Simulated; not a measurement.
# SnGeN2: ab initio molecular dynamics, part 2 of 2

This session takes SnGeN2 and sets out to follow short trajectories in a supercell.

DFT PBE, scalar-relativistic, plane waves, PAW. The steps go on from the part before.

**7. The last frame on a finer mesh**

The input, input.yaml:

```yaml
crystal:
  lattice:
    - [0.0, 0.0, -5.1230819904]
    - [5.6738001799, 0.0, 0.0]
    - [0.0, -7.7635334301, 0.0]
  atoms:
    - { symbol: Sn, position: [0.2915901646, 0.7487630412, 0.8828588584] }
    - { symbol: Sn, position: [0.8059030738, 0.2584622905, 0.3730244814] }
    - { symbol: Sn, position: [0.7877322991, 0.7513084994, 0.6080961268] }
    - { symbol: Sn, position: [0.3094013666, 0.254224889, 0.123837029] }
    - { symbol: Ge, position: [0.2507390663, 0.7470360617, 0.3695330178] }
    - { symbol: Ge, position: [0.7455419352, 0.2546973241, 0.8767063232] }
    - { symbol: Ge, position: [0.744408651, 0.7416102978, 0.1276915729] }
    - { symbol: Ge, position: [0.2584066242, 0.2469211713, 0.635215428] }
    - { symbol: "N", position: [0.6114174211, 0.7268877773, 0.3491175761] }
    - { symbol: "N", position: [0.1099533907, 0.27039976, 0.8616451458] }
    - { symbol: "N", position: [0.1064391272, 0.7198941776, 0.1474672498] }
    - { symbol: "N", position: [0.6166330144, 0.2298019429, 0.6463509] }
    - { symbol: "N", position: [0.0968992621, 0.9945180782, 0.5005248774] }
    - { symbol: "N", position: [0.5929127247, 0.5014405794, 0.9979099318] }
    - { symbol: "N", position: [0.1067262122, 0.4910035079, 0.5032390096] }
    - { symbol: "N", position: [0.5996679264, 0.9973527396, 0.0076174928] }
basis:
  ecutwfc: 420
kpoints:
  mp_grid: { grid: [6, 6, 4] }
hamiltonian:
  xc: pbe
scf:
  occupations: { method: fermi_dirac, width: 0.02 }
output:
  forces: true
  stress: true
  eigenvalues: true
  populations: true
```

Run with:

```sh
dft run input.yaml --threads 4 --pin off --max-ram 5120MiB --backend cpu --events-out ev --progress --plain --runs-dir out
```

The program printed:

```text
Warning: RAYON_NUM_THREADS=4 ignored (pool sized by the plan → 4); use --threads N
Engine: dft, x86_64-unknown-linux-gnu
Pseudopotentials: kind: paw
Pseudopotential: Sn, paw, valence charge 14, recommended cutoff 420 eV (normal), Sn.paw
Pseudopotential: Ge, paw, valence charge 14, recommended cutoff 420 eV (normal), Ge.paw
Pseudopotential: N, paw, valence charge 5, recommended cutoff 420 eV (normal), N.paw
Functional definition: PBE
  parameter kappa = 0.804
  parameter beta = 0.06672455060314922
  exchange = pbe_x(kappa = kappa, mu = beta*pi^2/3)
  correlation = pbe_c(beta = beta)
Crystal: 16 atoms, lattice volume = 225.665 Å³
Basis set: ecut = 420 eV, 4435 PW (Γ), exchange–correlation on 72×80×108 points (8 copies of the dense FFT grid, shifted against one another)
Bands: 92, of which v1, the nominal top of the filled ones, is band 76 counted from 1 (75 counted from 0)
Symmetry: 1 space group operations
Space group: P1 (ITA 1), of the structure as read, at distance tolerance 6.1e-5 Å
k-points: 76 of 144 (time reversal used)
Non-local potential: Sn, projectors of the file, l = 0: 2, l = 1: 2, l = 2: 2, l = 3: 2
Non-local potential: Ge, projectors of the file, l = 0: 2, l = 1: 2, l = 2: 3, l = 3: 1
Non-local potential: N, projectors of the file, l = 0: 2, l = 1: 2, l = 2: 1
PAW form: soft (Blöchl's): semilocal exchange-correlation on the pseudo side does not see the compensation charge
PAW one-centre angular grid: Sn, 590 points (default); XC on 64 Gauss nodes
PAW one-centre angular grid: Ge, 590 points (default); XC on 64 Gauss nodes
PAW one-centre angular grid: N, 110 points (default); XC on 64 Gauss nodes
Initial density: superposition of atomic densities (neutral atoms: chi_scale 0, normalization atom), corrected by the library's trained network
Initial wavefunctions: pseudopotential atomic-orbital guess
Functional: x = pbe(κ = 0.804, μ = 0.2195149727645171), c = pbe(β = 0.06672455060314922)
SCF iter   1: F=—  HF=-44346.242726 eV  |F-HF|=—  |Δ(HF+E_count)|=         —  Δρ=2.60e-3  dr2=1.39e-2  ethr=1.77e-3  ⟨swp⟩=6.0  Hψ=26534  notcnv=0  defer=40
preconditioner: auto → Resta (q_TF=auto, 2.554 Å⁻¹)  ε∞=3.4  [insulator: Δε(μ)=0.717 eV  Ē_g=19.569 eV  σ=0.020 eV  W_gap=1.00  n_scr=58 (ndim 8)  ℏωp=30.5 eV  f_vac=0.000  D(μ)=0.00/eV (n_scr^D=0)  ε∞_Penn≈3.4]
SCF iter   2: F=—  HF=-44346.235106 eV  |F-HF|=—  |Δ(HF+E_count)|=   7.62e-3  Δρ=1.45e-3  dr2=4.17e-3  ethr=9.12e-6  ⟨swp⟩=2.0  Hψ=14271  notcnv=0  defer=774
SCF iter   3: F=—  HF=-44346.235623 eV  |F-HF|=—  |Δ(HF+E_count)|=   5.17e-4  Δρ=5.16e-4  dr2=5.53e-4  ethr=2.74e-6  ⟨swp⟩=2.0  Hψ=12245  notcnv=0  defer=774
SCF iter   4: F=—  HF=-44346.235421 eV  |F-HF|=—  |Δ(HF+E_count)|=   2.02e-4  Δρ=1.78e-4  dr2=6.85e-5  ethr=3.64e-7  ⟨swp⟩=2.0  Hψ=11976  notcnv=0  defer=774
SCF iter   5: F=—  HF=-44346.235542 eV  |F-HF|=—  |Δ(HF+E_count)|=   1.21e-4  Δρ=6.25e-5  dr2=7.42e-6  ethr=4.51e-8  ⟨swp⟩=2.0  Hψ=10467  notcnv=0  defer=774
SCF iter   6: F=—  HF=-44346.235544 eV  |F-HF|=—  |Δ(HF+E_count)|=   2.10e-6  Δρ=1.62e-5  dr2=4.50e-7  ethr=4.88e-9  ⟨swp⟩=2.0  Hψ=11991  notcnv=0  defer=774
SCF iter   7: F=-44346.235545 eV  HF=-44346.235545 eV  |F-HF|=3.97e-9  |Δ(HF+E_count)|=   3.31e-7  Δρ=3.70e-6  dr2=2.31e-8  ethr=6.58e-11  ⟨swp⟩=10.9  Hψ=31176  notcnv=0
SCF 1 converged in 7 iterations: F = -44346.235545 eV  dr2 = 2.31e-8
SCF converged after 7 iterations
Free energy (F): -44346.235545 eV
Harris-Foulkes:  -44346.235545 eV  (|F-HF|=3.97e-9)
Internal energy: -44346.235545 eV  (E = F + TS)
E sigma→0 (E₀):  -44346.235545 eV
Fermi energy:    11.528226 eV
--- Per-component energies (eV) ---
  E_band       = -665.084629
  E_kinetic    = 2234.896673
  E_local      = -14019.132266  (includes V_loc(G=0)·N_el)
  E_nonlocal   = 1928.695126
  E_hartree    = 6644.613093
  E_xc         = -2312.913962
  E_vxc        = -1253.715428  (∫ρ·V_xc dr)
  E_paw        = -25654.829425  (= ΣΔE_a)
  E_vpaw       = -2845.063324  (= ΣTr[D̂ρ^β])
  E_aug_tail   = 0.001888  (compensation charges beyond the density's cutoff)
  E_ewald      = -13167.566672
  E_smearing   = -0.000000  (= −TS)
  E_closure    = -0.000000  (closes the sum)
  Σ components = -44346.235545   (vs F -44346.235545, Δ=0.00e0)
--- Forces (eV/Å), atoms counted from 1 ---
  atom   1  Sn     0.06360846     0.22527230     0.15000097
  atom   2  Sn    -0.22695776    -0.64421256    -0.50035794
  atom   3  Sn     0.09469263    -0.66130351    -0.34130266
  atom   4  Sn    -0.12559049    -0.10822742     0.58116278
  atom   5  Ge    -0.31622366    -0.10747612     0.11794260
  atom   6  Ge    -0.77406842     1.12176635    -1.04510653
  atom   7  Ge     0.42316576    -0.31509923    -1.09669872
  atom   8  Ge    -0.33642435    -0.09054235     0.66444734
  atom   9  N      0.19787135    -0.36846153     0.52476314
  atom  10  N     -0.26232865     0.20701551     0.09622883
  atom  11  N      0.29320108     0.11576289     0.23345264
  atom  12  N      0.14649967    -0.22047577     0.13448195
  atom  13  N      0.15558030     0.01213027    -0.09776758
  atom  14  N     -0.20886105    -0.01588641     0.31151529
  atom  15  N      0.49708792     0.36505647     0.26360474
  atom  16  N      0.37875783     0.48468587     0.00369977
  max |Σ_I F_I| component: 6.66e-5 eV/Å
--- Stress (GPa, compression-positive) ---
        2.601112      -0.170552       0.127252
       -0.170551       2.541641      -0.281210
        0.127252      -0.281210       1.675231
  P = ⅓ Tr σ = 2.2727 GPa (22.727 kbar)
--- Band table (eV; the first three rows and the last of 76) ---
  k-point 0: bands = ["-14.2171", "-14.2081", "-14.1948", "-14.1758", "-14.1542", "-14.1378", "-14.1286", "-14.1116", "-14.1071", "-14.0932", "-14.0799", "-14.0603", "-14.0570", "-14.0532", "-14.0503", "-14.0454", "-14.0302", "-14.0256", "-13.9835", "-13.9658", "-10.1773", "-10.1536", "-10.1406", "-10.1297", "-10.1141", "-10.0776", "-10.0703", "-10.0660", "-10.0568", "-10.0462", "-10.0257", "-10.0181", "-9.9848", "-9.9774", "-9.9654", "-9.9587", "-9.9556", "-9.9406", "-9.9256", "-9.8848", "-6.5118", "-5.3446", "-4.9202", "-3.3762", "-3.2940", "-3.2503", "-3.0046", "-2.8649", "0.5739", "1.8170", "2.1682", "2.8598", "2.9197", "3.8298", "4.8656", "5.0552", "5.2686", "5.9741", "6.4976", "6.5563", "6.7194", "6.7615", "6.8442", "7.0387", "7.4218", "7.5438", "7.6153", "8.2220", "8.8236", "9.1177", "9.1773", "9.3956", "9.5688", "9.8960", "10.1259", "10.2109", "12.1177", "12.4816", "12.7671", "14.3348", "14.3710", "14.6597", "14.8305", "15.1530", "15.2016", "15.7074", "15.9985", "16.2215", "16.4333", "16.6413", "16.9646", "17.4082"]
  k-point 1: bands = ["-14.2171", "-14.2081", "-14.1947", "-14.1755", "-14.1548", "-14.1380", "-14.1283", "-14.1112", "-14.1071", "-14.0930", "-14.0802", "-14.0599", "-14.0573", "-14.0527", "-14.0509", "-14.0454", "-14.0302", "-14.0255", "-13.9835", "-13.9657", "-10.1766", "-10.1518", "-10.1403", "-10.1295", "-10.1167", "-10.0790", "-10.0717", "-10.0684", "-10.0526", "-10.0459", "-10.0231", "-10.0166", "-9.9838", "-9.9784", "-9.9698", "-9.9577", "-9.9549", "-9.9408", "-9.9267", "-9.8847", "-6.4325", "-5.6858", "-4.5192", "-3.5137", "-3.3071", "-3.2411", "-3.0326", "-2.8767", "0.7649", "1.7038", "2.1960", "2.6743", "3.0377", "4.0079", "4.9869", "5.1068", "5.2410", "5.4099", "6.1236", "6.2419", "6.6380", "6.8139", "6.9767", "7.3097", "7.5558", "8.0387", "8.0959", "8.2748", "8.8227", "8.9977", "9.0482", "9.2482", "9.4943", "9.6781", "9.8977", "10.3776", "11.8737", "12.5836", "13.4505", "13.7413", "14.5524", "14.9097", "15.1608", "15.2639", "15.3853", "15.6630", "15.8030", "15.8663", "16.4338", "16.7768", "16.9548", "17.1362"]
  k-point 2: bands = ["-14.2170", "-14.2082", "-14.1947", "-14.1752", "-14.1554", "-14.1381", "-14.1281", "-14.1108", "-14.1071", "-14.0927", "-14.0804", "-14.0599", "-14.0570", "-14.0527", "-14.0513", "-14.0455", "-14.0302", "-14.0255", "-13.9835", "-13.9657", "-10.1760", "-10.1496", "-10.1400", "-10.1292", "-10.1195", "-10.0799", "-10.0735", "-10.0697", "-10.0518", "-10.0424", "-10.0215", "-10.0155", "-9.9811", "-9.9794", "-9.9741", "-9.9583", "-9.9544", "-9.9407", "-9.9279", "-9.8846", "-6.2929", "-5.9638", "-4.0594", "-3.8700", "-3.2718", "-3.2323", "-3.0699", "-2.8887", "1.1082", "1.3880", "2.3470", "2.4085", "3.4793", "3.7328", "4.9239", "5.0825", "5.5172", "5.5584", "5.7142", "5.7845", "6.5704", "6.8379", "6.9738", "7.2050", "7.9767", "8.2156", "8.5670", "8.6258", "8.8092", "8.9039", "9.0090", "9.1682", "9.4015", "9.5577", "9.7732", "9.8133", "12.3040", "12.5488", "13.5401", "13.5795", "14.8625", "14.9850", "15.3659", "15.4186", "15.4986", "15.5978", "15.7987", "15.9580", "16.2850", "16.4881", "16.7441", "16.9167"]
  k-point 75: bands = ["-14.2136", "-14.1938", "-14.1874", "-14.1816", "-14.1639", "-14.1475", "-14.1243", "-14.1098", "-14.1043", "-14.0917", "-14.0796", "-14.0623", "-14.0588", "-14.0562", "-14.0490", "-14.0417", "-14.0321", "-14.0274", "-13.9844", "-13.9662", "-10.1802", "-10.1589", "-10.1529", "-10.1419", "-10.1102", "-10.0781", "-10.0700", "-10.0595", "-10.0363", "-10.0264", "-10.0197", "-10.0125", "-9.9989", "-9.9885", "-9.9759", "-9.9607", "-9.9542", "-9.9402", "-9.9232", "-9.9000", "-5.2322", "-4.8995", "-4.7696", "-4.6330", "-3.9148", "-3.7265", "-3.6652", "-3.5032", "2.5677", "2.7178", "2.7897", "2.9988", "3.7100", "3.7391", "3.9316", "3.9910", "5.7950", "5.9575", "6.0735", "6.1120", "6.4698", "6.5819", "6.6393", "6.7291", "7.7588", "7.7981", "7.8602", "7.9383", "8.7868", "8.8721", "8.9584", "9.0305", "9.9977", "10.1058", "10.2653", "10.4239", "13.5376", "13.5856", "13.7415", "13.8086", "14.6397", "14.7637", "14.8018", "14.9273", "15.3917", "15.4920", "15.5306", "15.6774", "16.9083", "16.9738", "17.1449", "17.2053"]
--- Löwdin populations: 16 sites ---
  site symbol       q [e]
     0     Sn     13.2806
     1     Sn     13.2836
     2     Sn     13.2739
     3     Sn     13.2723
     4     Ge     12.8915
     5     Ge     12.8712
     6     Ge     12.8561
     7     Ge     12.8901
     8      N      5.8607
     9      N      5.8474
    10      N      5.8572
    11      N      5.8456
    12      N      5.8427
    13      N      5.8630
    14      N      5.8529
    15      N      5.8601
  spilling = 0.003625 (of n_electrons = 152.000000)
```

Run time: 44 s. Hardware: 4 threads of an x86-64 CPU, shared host.

The SCF converged, but the job hit its time limit in the analysis after it, so its record is incomplete and it isn't used below.

**8. Outcome**

What follows sums up all 2 parts.

```
                                                quantity                        value
               mean temperature, second half (200 K run)           113 K, spread 29 K
                  mean pressure, second half (200 K run)                      2.7 GPa
mean potential energy above the perfect cell (200 K run)                  22 meV/atom
                    mean volume, second half (200 K run)                14.07 Å³/atom
       mean square move, first to last frame (200 K run)  Ge 0.00, N 0.01, Sn 0.01 Å²
```

**Reading.** Over the second half of the 200 K run the temperature averages 113 K, with a standard deviation of 29 K. Runs this short are not equilibrated, so the means are rough.
